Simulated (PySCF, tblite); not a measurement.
# (CH3)3CCHF2: infrared bands and NMR shifts

What infrared bands and NMR shifts should (CH3)3CCHF2 (`CC(C)(C)C(F)F`) show?

Programs: tblite 0.8.0 and PySCF 2.14.0, with density-fitted response routines of our own. Each step states its level of theory. These are calculated values for one molecule in the gas phase, unless marked as measured. Atoms are numbered from 0 throughout.

**1. The molecule as given**

17 atoms, charge 0, multiplicity 1; geometry from: GFN2-xTB.

Bonds of the start (Å): C0–C1 1.53, C1–C2 1.53, C1–C3 1.53, C1–C4 1.53, C4–F5 1.36, C4–F6 1.36, C0–H7 1.09, C0–H8 1.09, C0–H9 1.09, C2–H10 1.09, C2–H11 1.09, C2–H12 1.09, C3–H13 1.09, C3–H14 1.09, C3–H15 1.09, C4–H16 1.10.

**2. Infrared spectrum with GFN2-xTB**

Job settings and geometry (Å):

```
{"job": {"kind": "ir", "xc": "GFN2-xTB", "basis": "xTB"}, "charge": 0, "multiplicity": 1}
C     -0.782820    -0.780741    -1.061185
C      0.031284    -0.022185    -0.010617
C      1.190353     0.726585    -0.670919
C      0.556402    -0.982740     1.057952
C     -0.873467     1.009389     0.676339
F     -1.937046     0.420218     1.277799
F     -1.395347     1.888478    -0.215387
H     -0.157454    -1.519258    -1.556195
H     -1.622024    -1.290797    -0.593943
H     -1.170134    -0.092748    -1.809084
H      0.816244     1.448257    -1.392979
H      1.781756     1.256277     0.072983
H      1.836275     0.022283    -1.188134
H      1.201345    -1.726923     0.598567
H     -0.267318    -1.494395     1.549862
H      1.129860    -0.445661     1.810651
H     -0.344908     1.595991     1.444381
```

**Question.** This job is followed by: GIAO PBE0/pcSseg-1 NMR shielding, non-relativistic, gas phase. What will the session give for the following? strongest single infrared mode (GFN2-xTB); zero-point energy (GFN2-xTB); ¹³C shifts against TMS (PBE0/pcSseg-1, means over atoms taken as alike); ¹H shifts against TMS (PBE0/pcSseg-1, means over atoms taken as alike); ¹⁹F shifts against CFCl3 (PBE0/pcSseg-1, means over atoms taken as alike).

As calculated:

| quantity | value |
| --- | --- |
| strongest single infrared mode (GFN2-xTB) | 1084 cm⁻¹, 114 km/mol |
| zero-point energy (GFN2-xTB) | 89.2 kcal/mol |
| ¹³C shifts against TMS (PBE0/pcSseg-1, means over atoms taken as alike) | 127.4, 38.6, 24.3 ppm |
| ¹H shifts against TMS (PBE0/pcSseg-1, means over atoms taken as alike) | 5.80, 1.03 ppm |
| ¹⁹F shifts against CFCl3 (PBE0/pcSseg-1, means over atoms taken as alike) | -151.9 ppm |
| measured, and computed on the same scale | F5 δ -128.6, -151.9 ppm |

In words: No mode is imaginary among the 45: a minimum at this level. The strongest single mode, at 1084 cm⁻¹, moves mainly C4. Unscaled tight-binding wavenumbers are off by several per cent, some by more. Its intensities can rank the bands wrongly. H16 (hydrogen on an sp3 CH bonded to 2 F) lies farthest downfield among hydrogen, at 5.80 ppm; its carbon carries F, hence the downfield position. At PBE0/pcSseg-1: The largest span, 172 ppm, is at F5, F6, where the paramagnetic term is -151 ppm. The one measured ¹⁹F shift is missed by -23.3 ppm (computed less measured, unscaled). Vibration, temperature and solvent are missing from the calculation, and it holds one conformer, so part of the miss against the measured shifts is not the functional's.

**Sources of the measured values.**

G. Saielli, R. Bini, A. Bagno, Computational 19F NMR. 2. Organic compounds, RSC Adv. 2014, ESI (exp. from Berger-Braun-Kalinowski 1994 and Everett 1995) reports: ¹⁹F shift of F5, F6 against CFCl3 (phase not stated) -128.6 ppm.

One of the runs behind this, the PBE0/pcSseg-1 NMR shielding run (17 atoms in its input), took 21 s of wall time on one thread (processor not recorded).
